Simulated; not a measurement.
**Li⁺ in [He]: an all-electron calculation**

Wanted: eigenvalues, radial structure and energy terms of the lithium ion Li+.

Program: a radial shooting solver on a logarithmic mesh, Libxc functionals. Level of theory: non-relativistic Kohn-Sham, r2SCAN, spin-unpolarised, spherical densities, point nucleus. These are calculated values, not measurements, unless marked.

## Step 1: What is computed

| Item | Value |
| --- | --- |
| element | lithium (Z = 3) |
| charge | +1 |
| electrons | 2 |
| configuration | [He] |

Outer shells as boxes (Hund's rule):

Li⁺
```
1s [↑↓]
```

In the logs a row gives level, spin channel, occupation and eigenvalue; Etot, Ekin, Encl (electron-nucleus), Eh (Hartree) and Exc are energies, all in hartree; err is the last residual, it the number of iterations.

## Step 2: The run

The run's settings:

```text
Z 3
configuration [He] 2s0 2p0
relativity non-relativistic
functional r2scan,r2scan
spin unpolarised
nucleus point
```

Log:

```text
1s      1   2.0000          -2.27547280
2s      1   0.0000          -0.13180230
2p      1   0.0000          -0.09329721
Etot -7.281617764807077
Ekin 7.24545135428287
Encl -16.128586223322948
Eh 3.294358256649992
Exc -1.6928411524169915
err 9.113365926804949e-07
it 9
```

## Step 3: Radial structure

Radial moments (bohr):

```
level  occupation  energy (eV)     <r>  outermost maximum (interpolated)  90 % within  nodes
   1s           2      -61.919  0.5752                             0.361         1.04      0
```

Radial density 4πr²ρ:

```
r (bohr)  4πr²ρ (e/bohr)
  0.0197         0.05988
  0.0248         0.09235
  0.0313          0.1413
  0.0395          0.2140
  0.0502          0.3244
  0.0633          0.4772
  0.0799          0.6880
   0.102          0.9781
   0.128           1.331
   0.162           1.741
   0.204           2.169
   0.259           2.555
   0.327           2.777
   0.412           2.756
   0.524           2.433
   0.660           1.879
   0.833           1.226
    1.05          0.6503
    1.33          0.2568
    1.68         0.07515
    2.12         0.01465
```

Radial Coulomb (F) and exchange (G) integrals, eV:

```
integral  shells   value
      F0  1s, 1s  44.822
```

X-ray form factor f at sin θ/λ (1/Å): 0.05: 1.98, 0.15: 1.86, 0.25: 1.64, 0.4: 1.26, 0.6: 0.81, 1: 0.32, 1.5: 0.11.

## Step 4: Summary of results

| quantity | value |
| --- | --- |
| total energy | -7.28162 hartree |
| exchange-correlation share of it | 23.25 % |
| −T/E | 0.9950 |
| highest occupied level | 1s, -61.919 eV |
| most extended occupied level | 1s, <r> = 0.575 bohr |
| radius at density 0.001 e/bohr³ | 1.84 bohr |
| maxima of the radial density | 1 |
| ionisation energy, NIST | 75.640 (theory) eV |

What this shows: 1 principal shells are occupied and 1 maxima appear in the radial density. The ratio −T/E is 0.9950; for a non-relativistic Coulomb system it is 1 up to the kinetic part of correlation. The top level binds by 61.919 eV, 82 % of the NIST ionisation energy of 75.640 eV; the potential of a semilocal functional falls off too fast, so its top eigenvalue is too shallow. 

Run time: the run behind this took 0.04 s on one thread (processor not recorded).
